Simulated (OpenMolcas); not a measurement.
# Pt⁴⁺ among point charges: CASSCF and CASPT2 levels and susceptibility, part 2 of 2

How does a field of 4 point charges split the states of Pt⁴⁺, and what χT follows?

OpenMolcas 26.06; ANO-RCC-VTZP, DKH2, active space 6 electrons in 5 orbitals (5d), orbitals: per spin and parity. Surroundings: 4 point charges of -1.6 e arranged as a tetrahedron (Td), 1.91 Å from the ion.

**7. CASPT2: IPEA 0.25, imaginary shift 0.1 (closed shells correlated: 4f 5s 5p)**

Input file a.inp:

```
>>> COPY JOB001 $Project.JobIph
&CASPT2
Multistate=5 1 2 3 4 5
NoMult
Frozen=23
IPEA=0.25
Imaginary=0.1
MaxIter=60
WThr=0.0 0.3 0.05
PrWF=0.5
NoMix
>>> COPY JOB002 $Project.JobIph
&CASPT2
Multistate=45 1 2 3 4 5 6 7 8 9 10 11 12 13 14 15 16 17 18 19 20 21 22
23 24 25 26 27 28 29 30 31 32 33 34 35 36 37 38 39 40 41 42 43 44 45
NoMult
Frozen=23
IPEA=0.25
Imaginary=0.1
MaxIter=60
WThr=0.0 0.3 0.05
PrWF=0.5
NoMix
>>> COPY JOB003 $Project.JobIph
&CASPT2
Multistate=50 1 2 3 4 5 6 7 8 9 10 11 12 13 14 15 16 17 18 19 20 21 22
23 24 25 26 27 28 29 30 31 32 33 34 35 36 37 38 39 40 41 42 43 44 45 46
47 48 49 50
NoMult
Frozen=23
IPEA=0.25
Imaginary=0.1
MaxIter=60
WThr=0.0 0.3 0.05
PrWF=0.5
NoMix
```

Output:

```text
Orbital specifications:
      -----------------------

      Symmetry species                           1
                                                 a
      Frozen orbitals                           23
      Inactive orbitals                         11
      Active orbitals                            5
      Secondary orbitals                        45
      Deleted orbitals                           0
      Number of basis functions                 84
Type of calculation                        SS-CASPT2
      Fock operator                              state-specific
      IPEA shift                                 0.25
      Real shift                                 0.00
      Imaginary shift                            0.10
      The input orbitals will be transformed to quasi-canonical
Reference energy:      -18399.5052067397
      E2 (Non-variational):      -0.5342988628
      Shift correction:          -0.0001174331
      E2 (Variational):          -0.5344162958
      Total energy:          -18400.0396230355
      Residual norm:              0.0000000865
      Reference weight:           0.93517
      Contributions to the CASPT2 correlation energy
      Active & Virtual Only:         -0.0955583352
      One Inactive Excited:          -0.2115374758
      Two Inactive Excited:          -0.2272030518
Reference energy:      -18399.5052067397
      E2 (Non-variational):      -0.5344538235
      Shift correction:          -0.0001229642
      E2 (Variational):          -0.5345767877
      Total energy:          -18400.0397835274
      Residual norm:              0.0000001118
      Reference weight:           0.93491
      Contributions to the CASPT2 correlation energy
      Active & Virtual Only:         -0.0957164798
      One Inactive Excited:          -0.2115342205
      Two Inactive Excited:          -0.2272031232
::    CASPT2 Root  1     Total energy: -18400.03962304
::    CASPT2 Root  2     Total energy: -18400.03978353
::    CASPT2 Root  3     Total energy: -18400.02595877
::    CASPT2 Root  4     Total energy: -18400.02595878
::    CASPT2 Root  5     Total energy: -18400.02555999
Orbital specifications:
      -----------------------

      Symmetry species                           1
                                                 a
      Frozen orbitals                           23
      Inactive orbitals                         11
      Active orbitals                            5
      Secondary orbitals                        45
      Deleted orbitals                           0
      Number of basis functions                 84
Type of calculation                        SS-CASPT2
      Fock operator                              state-specific
      IPEA shift                                 0.25
      Real shift                                 0.00
      Imaginary shift                            0.10
      The input orbitals will be transformed to quasi-canonical
Reference energy:      -18399.4221883545
      E2 (Non-variational):      -0.5386464791
      Shift correction:          -0.0001168064
      E2 (Variational):          -0.5387632855
      Total energy:          -18399.9609516400
      Residual norm:              0.0000008471
      Reference weight:           0.93461
      Contributions to the CASPT2 correlation energy
      Active & Virtual Only:         -0.0988187242
      One Inactive Excited:          -0.2131797869
      Two Inactive Excited:          -0.2266479680
Reference energy:      -18399.4221883545
      E2 (Non-variational):      -0.5385756278
      Shift correction:          -0.0001167551
      E2 (Variational):          -0.5386923829
      Total energy:          -18399.9608807374
      Residual norm:              0.0000007934
      Reference weight:           0.93462
      Contributions to the CASPT2 correlation energy
      Active & Virtual Only:         -0.0987917916
      One Inactive Excited:          -0.2131411908
      Two Inactive Excited:          -0.2266426454
::    CASPT2 Root  1     Total energy: -18399.96095164
::    CASPT2 Root  2     Total energy: -18399.96088074
::    CASPT2 Root  3     Total energy: -18399.96093784
::    CASPT2 Root  4     Total energy: -18399.95618732
::    CASPT2 Root  5     Total energy: -18399.95615228
::    CASPT2 Root  6     Total energy: -18399.95129746
::    CASPT2 Root  7     Total energy: -18399.95122958
::    CASPT2 Root  8     Total energy: -18399.95125710
::    CASPT2 Root  9     Total energy: -18399.95227793
::    CASPT2 Root 10     Total energy: -18399.95228900
::    CASPT2 Root 11     Total energy: -18399.95234341
::    CASPT2 Root 12     Total energy: -18399.94700098
::    CASPT2 Root 13     Total energy: -18399.94170252
::    CASPT2 Root 14     Total energy: -18399.94170698
::    CASPT2 Root 15     Total energy: -18399.94132063
::    CASPT2 Root 16     Total energy: -18399.94343679
::    CASPT2 Root 17     Total energy: -18399.93886476
::    CASPT2 Root 18     Total energy: -18399.93892657
::    CASPT2 Root 19     Total energy: -18399.93889606
::    CASPT2 Root 20     Total energy: -18399.93678952
::    CASPT2 Root 21     Total energy: -18399.93699608
::    CASPT2 Root 22     Total energy: -18399.93428400
::    CASPT2 Root 23     Total energy: -18399.93432631
::    CASPT2 Root 24     Total energy: -18399.93438840
::    CASPT2 Root 25     Total energy: -18399.92567169
::    CASPT2 Root 26     Total energy: -18399.92588110
::    CASPT2 Root 27     Total energy: -18399.92512619
::    CASPT2 Root 28     Total energy: -18399.92616722
::    CASPT2 Root 29     Total energy: -18399.92617765
::    CASPT2 Root 30     Total energy: -18399.92593869
Orbital specifications:
      -----------------------

      Symmetry species                           1
                                                 a
      Frozen orbitals                           23
      Inactive orbitals                         11
      Active orbitals                            5
      Secondary orbitals                        45
      Deleted orbitals                           0
      Number of basis functions                 84
Type of calculation                        SS-CASPT2
      Fock operator                              state-specific
      IPEA shift                                 0.25
      Real shift                                 0.00
      Imaginary shift                            0.10
      The input orbitals will be transformed to quasi-canonical
Reference energy:      -18399.3774019935
      E2 (Non-variational):      -0.5429821759
      Shift correction:          -0.0001213773
      E2 (Variational):          -0.5431035533
      Total energy:          -18399.9205055468
      Residual norm:              0.0000007774
      Reference weight:           0.93334
      Contributions to the CASPT2 correlation energy
      Active & Virtual Only:         -0.1001632721
      One Inactive Excited:          -0.2179682182
      Two Inactive Excited:          -0.2248506856
Reference energy:      -18399.3774019935
      E2 (Non-variational):      -0.5430179955
      Shift correction:          -0.0001213867
      E2 (Variational):          -0.5431393822
      Total energy:          -18399.9205413757
      Residual norm:              0.0000007770
      Reference weight:           0.93333
      Contributions to the CASPT2 correlation energy
      Active & Virtual Only:         -0.1001840408
      One Inactive Excited:          -0.2179807044
      Two Inactive Excited:          -0.2248532503
::    CASPT2 Root  1     Total energy: -18399.92050555
::    CASPT2 Root  2     Total energy: -18399.92054138
::    CASPT2 Root  3     Total energy: -18399.92020119
::    CASPT2 Root  4     Total energy: -18399.92010552
::    CASPT2 Root  5     Total energy: -18399.91956425
::    CASPT2 Root  6     Total energy: -18399.91499942
::    CASPT2 Root  7     Total energy: -18399.91465899
::    CASPT2 Root  8     Total energy: -18399.91425678
::    CASPT2 Root  9     Total energy: -18399.91450872
::    CASPT2 Root 10     Total energy: -18399.91318144
::    CASPT2 Root 11     Total energy: -18399.91117462
::    CASPT2 Root 12     Total energy: -18399.91130607
::    CASPT2 Root 13     Total energy: -18399.91106311
::    CASPT2 Root 14     Total energy: -18399.90218372
::    CASPT2 Root 15     Total energy: -18399.90230128
::    CASPT2 Root 16     Total energy: -18399.90261745
::    CASPT2 Root 17     Total energy: -18399.90128919
::    CASPT2 Root 18     Total energy: -18399.90135043
::    CASPT2 Root 19     Total energy: -18399.89457610
::    CASPT2 Root 20     Total energy: -18399.88888901
::    CASPT2 Root 21     Total energy: -18399.88892968
::    CASPT2 Root 22     Total energy: -18399.88820598
::    CASPT2 Root 23     Total energy: -18399.88875071
::    CASPT2 Root 24     Total energy: -18399.88934588
::    CASPT2 Root 25     Total energy: -18399.87459995
::    CASPT2 Root 26     Total energy: -18399.87477949
::    CASPT2 Root 27     Total energy: -18399.87514827
::    CASPT2 Root 28     Total energy: -18399.87490648
::    CASPT2 Root 29     Total energy: -18399.86591870
::    CASPT2 Root 30     Total energy: -18399.86545043
```

Time for this run: 48 s (1 thread, shared host).

SS-CASPT2: lowest energy less the reference's lowest, -0.5345 hartree; reference weights 0.920 to 0.935.

Spin-free states, with their symmetry labels:

```csv
state,degeneracy,E (cm-1),free-ion L (%)
5E,2,0,D (100)
5T2,3,3046,D (100)
3T1,3,17290,H (75)
3E,2,18333,H (97)
3T1,3,19182,H (51)
3T2,3,19411,H (75)
3A2,1,20346,F (100)
3A1,1,21128,G (100)
3T1,3,21536,H (57)
3T2,3,22125,F (66)
3E,2,22564,G (93)
3T1,3,23126,G (71)
3T2,3,24934,G (89)
3T1,3,25052,F (44)
1E,2,26157,I (91)
1T2,3,26281,I (70)
3E,2,26755,D (95)
1A2,1,27369,I (99)
1T2,3,27484,G (51)
1A1,1,27768,I (55)
3T2,3,27927,D (98)
1T1,3,28207,I (64)
1T2,3,30142,I (80)
1E,2,30372,G (93)
```

With spin-orbit coupling:

```csv
E (cm-1),Degeneracy,Label,2S+1
0,1,A1,5
180,3,T1,5
210,2,E,5
590,3,T2,5
6520,1,A2,5
6730,3,T2,5
6780,2,E,5
8650,3,T2,5
8950,3,T1,5
11870,3,T1,5
11990,1,A1,5
16520,3,T2,3
17760,2,E,3
18210,3,T1,3
18730,1,A1,3
21990,2,E,3
22110,3,T1,3
22140,3,T2,3
22280,3,T2,3
22350,1,A1,3
22410,3,T1,3
22620,3,T1,3
22680,2,E,3
22870,1,A2,3
```

Powder χT (cm³ K/mol): 0.08 at 2 K, 0.21 at 5 K, 0.41 at 10 K, 0.83 at 20 K, 2.07 at 50 K, 3.62 at 100 K, 4.27 at 150 K, 4.56 at 200 K, 4.71 at 250 K, 4.81 at 300 K.

**8. The methods side by side**

A. CASSCF
B. SS-CASPT2, IPEA 0.25, imaginary shift 0.1 (closed shells correlated: 4f 5s 5p)

```csv
method,ground state,first state of that spin (cm-1),first gap with spin-orbit (cm-1),χT at 300 K
A,5E,5T2 3132,184.9,4.80
B,5E,5T2 3046,175.6,4.81
```

**9. What came out**

This closing draws on all 2 parts.

| quantity | value |
| --- | --- |
| method | SS-CASPT2, IPEA 0.25, imaginary shift 0.1 (closed shells correlated: 4f 5s 5p) |
| spin-free ground state | 5E, 2-fold in its orbital part |
| first state of the same spin within the active space | 5T2 at 3050 cm⁻¹ |
| lowest level | 1-fold A1 |
| next level | 175.6 cm⁻¹ |
| χT at 300 K | 4.81 cm³ K/mol |
| effective moment at 300 K | 6.20 μB |

Cost by method:

```csv
method,time of its own steps,time with the reference
A. CASSCF,24 s,24 s
"B. SS-CASPT2, IPEA 0.25, imaginary shift 0.1, +4f 5s 5p",48 s,72 s
```

Times are of one thread on a shared host.

In words: The spin-free ground state (5E) comes to 100 % from free-ion D terms and keeps the highest spin of the shell. χT at 300 K is 4.81, against 3.01 cm³ K/mol for the spin alone, so orbital moment adds to it. An active space of the d shell alone favours high spin; real ions in strong fields can be low spin. CASPT2 does not keep the components of a term degenerate, and the means are used. An orbital doublet at a regular site is open to a Jahn-Teller distortion, which this geometry leaves out. The field of point charges can differ much from that of real complexes. This is an electrostatic model: the charges have no orbitals.

Of two timed runs behind this, the shorter needed 24 s of wall time and the longer 48 s, on one thread (processor not recorded).
